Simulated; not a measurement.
# C₂H₈Cl₂N₂Si: one molecule under many settings, part 2 of 2

Gaussian basis; the settings change from run to run.

**6. wB97X/def2-TZVPP**

File in.yaml:

```yaml
crystal:
  periodic: [false, false, false]
  atoms:
    - {symbol: C, position_ang: [-0.628379, 1.609725, -2.130115]}
    - {symbol: N, position_ang: [0.136897, 0.867624, -1.148463]}
    - {symbol: Si, position_ang: [-0.448442, -0.237029, -0.011338]}
    - {symbol: Cl, position_ang: [-0.864300, -2.125055, -0.722275]}
    - {symbol: Cl, position_ang: [-2.267442, 0.483173, 0.633288]}
    - {symbol: N, position_ang: [0.738404, -0.415620, 1.178385]}
    - {symbol: C, position_ang: [0.865160, -1.491205, 2.141220]}
    - {symbol: H, position_ang: [-0.732372, 1.074833, -3.080670]}
    - {symbol: H, position_ang: [-1.628879, 1.802177, -1.742421]}
    - {symbol: H, position_ang: [-0.160462, 2.577469, -2.328429]}
    - {symbol: H, position_ang: [1.100257, 0.724634, -1.413400]}
    - {symbol: H, position_ang: [1.157889, 0.449926, 1.484265]}
    - {symbol: H, position_ang: [0.322755, -1.293922, 3.072540]}
    - {symbol: H, position_ang: [1.916479, -1.665119, 2.384702]}
    - {symbol: H, position_ang: [0.470835, -2.412512, 1.712211]}
basis:
  gaussian: {orbitals: def2-TZVPP}
hamiltonian: {xc: {name: wB97X}}
output: {forces: true}
```

Started as:

```bash
> dft run in.yaml --threads 2 --pin off --events-out ev --progress --plain --max-ram 32768MiB --backend cuda --devices 0, --max-vram 18GiB
```

The program printed, shortened:

```text
Functional definition: wB97X
  name "wB97X"
  cite "Chai & Head-Gordon, J. Chem. Phys. 128, 084106 (2008) doi:10.1063/1.2834918"
  cite "Becke, J. Chem. Phys. 107, 8554 (1997) doi:10.1063/1.475007"
[...]
  # The coefficients of nought are those of the uniform gas.
[...]
      + exact_x_lr(omega)
[...]
      + integral(e_c_pw_opposite_spin*poly(b97_u_opposite, 1, cos1, cos2, cos3, cos4))
2053 factors; their error is unknown
440 factors; integrals over basis functions are off by at most 1.1e-5 eV
[...]
mean field -38113.76310094 eV, -1400.6549595229 hartree, gradient 3.1e-5 eV, S^2 0.000000; 0 other end points of the search recorded, 0 dependent functions left out
[...]
reference -38113.76306075 eV, -1400.6549580459 hartree; 41, 41 occupied and 321, 321 virtual orbitals, 2053 factors
Total energy: -38113.76306075 eV, -1400.6549580459 hartree
[...]
Atom 5 at     0.738404    -0.415620     1.178385 Å, force    -0.023801     0.190645    -0.039648 eV/Å
Atom 6 at     0.865160    -1.491205     2.141220 Å, force     0.030426    -0.141205     0.139280 eV/Å
Atom 7 at    -0.732372     1.074833    -3.080670 Å, force     0.009025     0.031009     0.058735 eV/Å
Atom 8 at    -1.628879     1.802177    -1.742421 Å, force     0.033338     0.005204    -0.023803 eV/Å
Atom 9 at    -0.160462     2.577469    -2.328429 Å, force    -0.031917    -0.057133     0.006887 eV/Å
Atom 10 at     1.100257     0.724634    -1.413400 Å, force    -0.077150     0.030492     0.027196 eV/Å
Atom 11 at     1.157889     0.449926     1.484265 Å, force    -0.017712    -0.080065    -0.029984 eV/Å
Atom 12 at     0.322755    -1.293922     3.072540 Å, force     0.033331    -0.008878    -0.057494 eV/Å
Atom 13 at     1.916479    -1.665119     2.384702 Å, force    -0.064719     0.006625    -0.009751 eV/Å
Atom 14 at     0.470835    -2.412512     1.712211 Å, force     0.022166     0.023816     0.025447 eV/Å
Dipole moment:     0.506596     0.264745     0.015031 e Å
```

It took 7 s on 1 × H100 (card shared with other runs) with 2 threads of AMD EPYC 7R13, shared host; peak host memory 0.99 GiB.

Largest force 0.201 eV/Å, dipole 2.75 D.

**7. revPBE0/6-31G***

Options: unrestricted orbitals.

in.yaml, as its differences from that of step 6:

```diff
@@ -19,4 +19,5 @@
 basis:
-  gaussian: {orbitals: def2-TZVPP}
-hamiltonian: {xc: {name: wB97X}}
+  gaussian: {orbitals: "6-31G*"}
+magnetization: {spin_polarized: true, initial_magnetization: 0}
+hamiltonian: {xc: {name: revPBE0}}
 output: {forces: true}
```

Started as:

```bash
> dft run in.yaml --threads 2 --pin off --events-out ev --progress --plain --max-ram 32768MiB --backend cpu
```

The program printed, shortened:

```text
Functional definition: revPBE0
  name "revPBE0"
  cite "Zhang & Yang, Phys. Rev. Lett. 80, 890 (1998) doi:10.1103/PhysRevLett.80.890"
  cite "Adamo & Barone, J. Chem. Phys. 110, 6158 (1999) doi:10.1063/1.478522"
  cite "Perdew, Burke & Ernzerhof, Phys. Rev. Lett. 77, 3865 (1996) doi:10.1103/PhysRevLett.77.3865"
[...]
1313 factors; integrals over basis functions are off by at most 8.5e-4 eV
[...]
mean field -38102.38678268 eV, -1400.2368875380 hartree, gradient 1.4e-5 eV, S^2 0.000000; 0 other end points of the search recorded, 0 dependent functions left out
[...]
reference -38102.38681316 eV, -1400.2368886583 hartree; 41, 41 occupied and 92, 92 virtual orbitals, 1313 factors
Total energy: -38102.38681316 eV, -1400.2368886583 hartree
Atom 0 at    -0.628379     1.609725    -2.130115 Å, force    -0.084179     0.097644    -0.131933 eV/Å
[...]
Atom 5 at     0.738404    -0.415620     1.178385 Å, force     0.230334    -0.054059     0.117698 eV/Å
Atom 6 at     0.865160    -1.491205     2.141220 Å, force     0.025972    -0.128087     0.130203 eV/Å
Atom 7 at    -0.732372     1.074833    -3.080670 Å, force    -0.004148    -0.052893    -0.102297 eV/Å
Atom 8 at    -1.628879     1.802177    -1.742421 Å, force    -0.074302     0.035582     0.018135 eV/Å
Atom 9 at    -0.160462     2.577469    -2.328429 Å, force     0.054933     0.101307    -0.017839 eV/Å
Atom 10 at     1.100257     0.724634    -1.413400 Å, force     0.172305    -0.033106    -0.043366 eV/Å
Atom 11 at     1.157889     0.449926     1.484265 Å, force     0.069013     0.159201     0.050529 eV/Å
Atom 12 at     0.322755    -1.293922     3.072540 Å, force    -0.050509     0.024352     0.100650 eV/Å
Atom 13 at     1.916479    -1.665119     2.384702 Å, force     0.113604    -0.013260     0.022858 eV/Å
Atom 14 at     0.470835    -2.412512     1.712211 Å, force    -0.012310    -0.080826    -0.020700 eV/Å
Dipole moment:     0.594839     0.310858     0.017650 e Å
```

Run time: 7.5 s. Hardware: 2 threads of AMD EPYC 7R13, shared host; peak memory 0.62 GiB.

Largest force 0.388 eV/Å, dipole 3.22 D, ⟨S²⟩ 0.000.

**8. B97M-V/cc-pVTZ-DK**

Options: finite nuclei, the search for lower states set to light.

in.yaml, as its differences from that of step 7:

```diff
@@ -19,5 +19,4 @@
 basis:
-  gaussian: {orbitals: "6-31G*"}
-magnetization: {spin_polarized: true, initial_magnetization: 0}
-hamiltonian: {xc: {name: revPBE0}}
-output: {forces: true}
+  gaussian: {orbitals: cc-pVTZ-DK, nuclear_model: gaussian}
+hamiltonian: {xc: {name: B97M-V}}
+scf: {lower_state_search: light}
```

Started as:

```bash
> dft run in.yaml --threads 2 --pin off --events-out ev --progress --plain --max-ram 32768MiB --backend cuda --devices 0, --max-vram 18GiB
```

The program printed, shortened:

```text
Functional definition: B97M-V
  name "B97M-V"
  cite "Mardirossian & Head-Gordon, J. Chem. Phys. 142, 074111 (2015) doi:10.1063/1.4907719"
  cite "Becke, J. Chem. Phys. 107, 8554 (1997) doi:10.1063/1.475007"
  cite "Vydrov & Van Voorhis, J. Chem. Phys. 133, 244103 (2010) doi:10.1063/1.3521275"
  # Of w^i u^j: cxij and so on, Table III.
[...]
  gx(w, u) = cx00 + cx01*u + cx02*u^2 + (cx10 + cx11*u)*w
  gss(w, u) = css00 + css02*u^2 + css10*w + (css32*w^3 + css42*w^4)*u^2
  gos(w, u) = cos00 + cos01*u + cos03*u^3 + cos10*w + cos32*w^3*u^2
[...]
      + integral(e_c_pw_mod_opposite_spin*gos(b97_w_opposite, b97_u_opposite)) + vv10(b, c)
1991 factors; their error is unknown
[...]
mean field -38201.73258834 eV, -1403.8877785572 hartree, gradient 1.8e-5 eV, S^2 0.000000; 0 other end points of the search recorded, 0 dependent functions left out
reference -38201.73265774 eV, -1403.8877811075 hartree; 41, 41 occupied and 293, 293 virtual orbitals, 1991 factors
Total energy: -38201.73265774 eV, -1403.8877811075 hartree
Relativity: scalar
```

Wall time 6 s (1 × H100 (card shared with other runs) with 2 threads of AMD EPYC 7R13, shared host); peak host memory 0.93 GiB.

**9. BHLYP/def2-SVP**

Set apart from the defaults: density fitting with def2-universal-jkfit, D3(BJ) with three-body dispersion, the search for lower states set to light.

in.yaml, as its differences from that of step 8:

```diff
@@ -19,4 +19,4 @@
 basis:
-  gaussian: {orbitals: cc-pVTZ-DK, nuclear_model: gaussian}
-hamiltonian: {xc: {name: B97M-V}}
+  gaussian: {orbitals: def2-SVP, fitting: {mean_field: def2-universal-jkfit}}
+hamiltonian: {xc: {name: BHLYP}, dispersion: d3bjatm}
 scf: {lower_state_search: light}
```

Started as:

```bash
> dft run in.yaml --threads 2 --pin off --events-out ev --progress --plain --max-ram 32768MiB --backend cpu
```

The program printed:

```text
Functional definition: BHLYP
  name "BHLYP"
  cite "Becke, J. Chem. Phys. 98, 1372 (1993) doi:10.1063/1.464304"
  cite "Becke, Phys. Rev. A 38, 3098 (1988) doi:10.1103/PhysRevA.38.3098"
  cite "Lee, Yang & Parr, Phys. Rev. B 37, 785 (1988) doi:10.1103/PhysRevB.37.785"
  parameter a = 0.5
  exchange = (1 - a)*b88_x + a*exact_x
  correlation = lyp_c
832 factors; integrals over basis functions are off by at most 2.4e-1 eV
mean field evaluation 1: about -38087.7788 eV, gradient 5.6e1 eV
mean field evaluation 2: about -38088.2541 eV, gradient 5.4e1 eV
mean field evaluation 4: about -38094.4742 eV, gradient 1.7e0 eV
mean field evaluation 8: about -38094.4792 eV, gradient 6.0e-2 eV
mean field -38094.47919151 eV, -1399.9462889226 hartree, gradient 3.1e-5 eV, S^2 0.000000; 0 other end points of the search recorded, 0 dependent functions left out
reference -38094.47939086 eV, -1399.9462962487 hartree; 41, 41 occupied and 109, 109 virtual orbitals, 832 factors
Total energy: -38095.10794964 eV, -1399.9693953577 hartree
```

It took 3.1 s on 2 threads of AMD EPYC 7R13, shared host; peak memory 0.33 GiB.

**10. LC-wPBE/def2-SVP**

in.yaml, as its differences from that of step 9:

```diff
@@ -19,4 +19,3 @@
 basis:
-  gaussian: {orbitals: def2-SVP, fitting: {mean_field: def2-universal-jkfit}}
-hamiltonian: {xc: {name: BHLYP}, dispersion: d3bjatm}
-scf: {lower_state_search: light}
+  gaussian: {orbitals: def2-SVP}
+hamiltonian: {xc: {name: LC-wPBE}}
```

The command is unchanged.

The program printed, shortened:

```text
Functional definition: LC-wPBE
  name "LC-wPBE"
  cite "Vydrov & Scuseria, J. Chem. Phys. 125, 234109 (2006) doi:10.1063/1.2409292"
  cite "Heyd & Scuseria, J. Chem. Phys. 120, 7274 (2004) doi:10.1063/1.1668634"
  cite "Ernzerhof & Perdew, J. Chem. Phys. 109, 3313 (1998) doi:10.1063/1.476928"
  cite "Perdew, Burke & Ernzerhof, Phys. Rev. Lett. 77, 3865 (1996) doi:10.1103/PhysRevLett.77.3865"
  parent pbe
[...]
1710 factors; their error is unknown
550 factors; integrals over basis functions are off by at most 1.5e-5 eV
[...]
mean field -38085.35824041 eV, -1399.6111001521 hartree, gradient 3.9e-5 eV, S^2 0.000000; 0 other end points of the search recorded, 0 dependent functions left out
reference -38085.35824042 eV, -1399.6111001524 hartree; 41, 41 occupied and 109, 109 virtual orbitals, 1710 factors
Total energy: -38085.35824042 eV, -1399.6111001524 hartree
```

Wall time 3.7 s (2 threads of AMD EPYC 7R13, shared host); peak memory 0.35 GiB.

**11. The runs in one table**

```tsv
level	charge	multiplicity	geometry	functions	energy (eV)	time
SVWN5/def2-TZVPP	0	1	relaxed	362	-37958.654	15 s
SPW92/6-31++G**	0	1	relaxed	193	-37953.423	6 s
BHLYP/6-31G*	0	1	shaken	133	-38104.439	17 s
r2SCANh/aug-pcseg-2	0	1	relaxed	518	-38110.075	5 s
wB97X/def2-TZVPP	0	1	relaxed	362	-38113.763	7 s
revPBE0/6-31G*	0	1	relaxed	133	-38102.387	7.5 s
B97M-V/cc-pVTZ-DK	0	1	relaxed	334	-38201.733	6 s
BHLYP/def2-SVP	0	1	relaxed	150	-38095.108	3.1 s
LC-wPBE/def2-SVP	0	1	relaxed	150	-38085.358	3.7 s
```

**12. Summary of results**

What follows sums up all 2 parts.

```
                                         quantity                  value
                                             runs                      9
                                         quickest  BHLYP/def2-SVP, 3.1 s
                                          slowest     BHLYP/6-31G*, 17 s
spread of total energies, same state and geometry               248.3 eV
                  dipole, same state and geometry         2.75 to 3.22 D
```

**Reading.** BHLYP/6-31G* took 6 times as long as BHLYP/def2-SVP. The jobs differ in tasks and options as well as level. The totals spread over 248 eV; they can't be compared across methods or bases. Some of these runs are scalar-relativistic and others not, which shifts the totals of all-electron atoms past neon by eV; core potentials, where a basis has them, take the core out of the total altogether. At the PBE0-D4/def2-TZVP geometry and in the same state, runs without warnings or point charges leave forces up to 0.68 eV/Å (SPW92/6-31++G**), against 11.9 eV/Å where the atoms were moved. At that geometry and state the dipole changes by 17 % between the lowest and highest value.
